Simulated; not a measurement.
# K3ScBr6: energy landscapes

This session takes K3ScBr6 and sets out to relax the cell, compute the harmonic modes and push the atoms along a low mode and relax.

Computed with an electronic-structure code (DFT PBEsol, scalar-relativistic, plane waves, PAW, unless a step's input says otherwise).

2 further runs of the same task are left out: 2 that didn't finish.

## 1. The structure to begin with

It takes space group Fm-3m (No. 225, cubic). The conventional cell has a = 11.397 Å, b = 11.397 Å, c = 11.397 Å, α = 90.00°, β = 90.00°, γ = 90.00°. Around K (site symmetry -43m) lie 12 Br at 4.03 Å. Around K (site symmetry m-3m) lie 6 Br at 3.06 Å. Around Sc (site symmetry m-3m) lie 6 Br at 2.64 Å. Br (site symmetry 4mm) is surrounded by 1 Sc at 2.64 Å and 1 K at 3.06 Å.

As a file:

```cif
data_structure
_symmetry_space_group_name_H-M 'P 1'
_symmetry_Int_Tables_number 1
_cell_length_a 8.0588
_cell_length_b 8.0588
_cell_length_c 8.0588
_cell_angle_alpha 60.000
_cell_angle_beta 60.000
_cell_angle_gamma 60.000
_cell_volume 370.08
loop_
_atom_site_label
_atom_site_type_symbol
_atom_site_fract_x
_atom_site_fract_y
_atom_site_fract_z
_atom_site_occupancy
K1 K 0.75000 0.75000 0.75000 1
K2 K 0.25000 0.25000 0.25000 1
K3 K 0.50000 0.50000 0.50000 1
Sc1 Sc 0.00000 0.00000 0.00000 1
Br1 Br 0.76852 0.23148 0.23148 1
Br2 Br 0.23148 0.23148 0.76852 1
Br3 Br 0.23148 0.76852 0.76852 1
Br4 Br 0.23148 0.76852 0.23148 1
Br5 Br 0.76852 0.23148 0.76852 1
Br6 Br 0.76852 0.76852 0.23148 1
```

The structure comes from the Materials Project (structure only).

## 2. A first look at the start

input.yaml

```yaml
crystal:
  lattice:
    - [0.0, 5.69842391, 5.69842391]
    - [5.69842391, 0.0, 5.69842391]
    - [5.69842391, 5.69842391, 0.0]
  atoms:
    - { symbol: K, position: [0.75, 0.75, 0.75] }
    - { symbol: K, position: [0.25, 0.25, 0.25] }
    - { symbol: K, position: [0.5, 0.5, 0.5] }
    - { symbol: Sc, position: [0.0, 0.0, 0.0] }
    - { symbol: Br, position: [0.76852216, 0.23147784, 0.23147784] }
    - { symbol: Br, position: [0.23147784, 0.23147784, 0.76852216] }
    - { symbol: Br, position: [0.23147784, 0.76852216, 0.76852216] }
    - { symbol: Br, position: [0.23147784, 0.76852216, 0.23147784] }
    - { symbol: Br, position: [0.76852216, 0.23147784, 0.76852216] }
    - { symbol: Br, position: [0.76852216, 0.76852216, 0.23147784] }
basis:
  ecutwfc: 420
kpoints:
  mp_grid: { grid: [4, 4, 4] }
hamiltonian:
  xc: pbesol
scf:
  occupations: { method: gaussian, width: 0.1 }
output:
  forces: true
  stress: true
  eigenvalues: true
```

On the command line:

```sh
$ dft run input.yaml --threads 2 --pin off --max-ram 5120MiB --backend cpu --events-out ev --progress --plain --runs-dir out
```

What it wrote, cut to the lines that bear on the results:

```text
[...]
SCF converged after 7 iterations
Free energy (F): -23095.159066 eV
[...]
E sigma→0 (E₀):  -23095.159066 eV
Fermi energy:    2.930426 eV
[...]
--- Forces (eV/Å), atoms counted from 1 ---
  atom   1  K      0.00000000    -0.00000000    -0.00000000
  atom   2  K     -0.00000000    -0.00000000    -0.00000000
  atom   3  K      0.00000000    -0.00000000    -0.00000000
  atom   4  Sc    -0.00000000     0.00000000     0.00000000
  atom   5  Br    -0.14696556    -0.00000000     0.00000000
  atom   6  Br    -0.00000000    -0.00000000    -0.14696556
  atom   7  Br     0.14696556     0.00000000     0.00000000
  atom   8  Br     0.00000000    -0.14696556     0.00000000
[...]
--- Stress (GPa, compression-positive) ---
       -0.596715      -0.000000      -0.000000
       -0.000000      -0.596715       0.000000
       -0.000000       0.000000      -0.596715
  P = ⅓ Tr σ = -0.5967 GPa (-5.967 kbar)
--- Band table (eV; the first three rows and the last of 8) ---
[...]
```

Run time: 5.3 s. Hardware: 2 threads of Arm Neoverse V2, shared host; peak memory 0.65 GiB.

The probe gives pressure -0.6 GPa, largest force 0.15 eV/Å, gap on this mesh 3.22 eV.

[end of part 1 of 4]
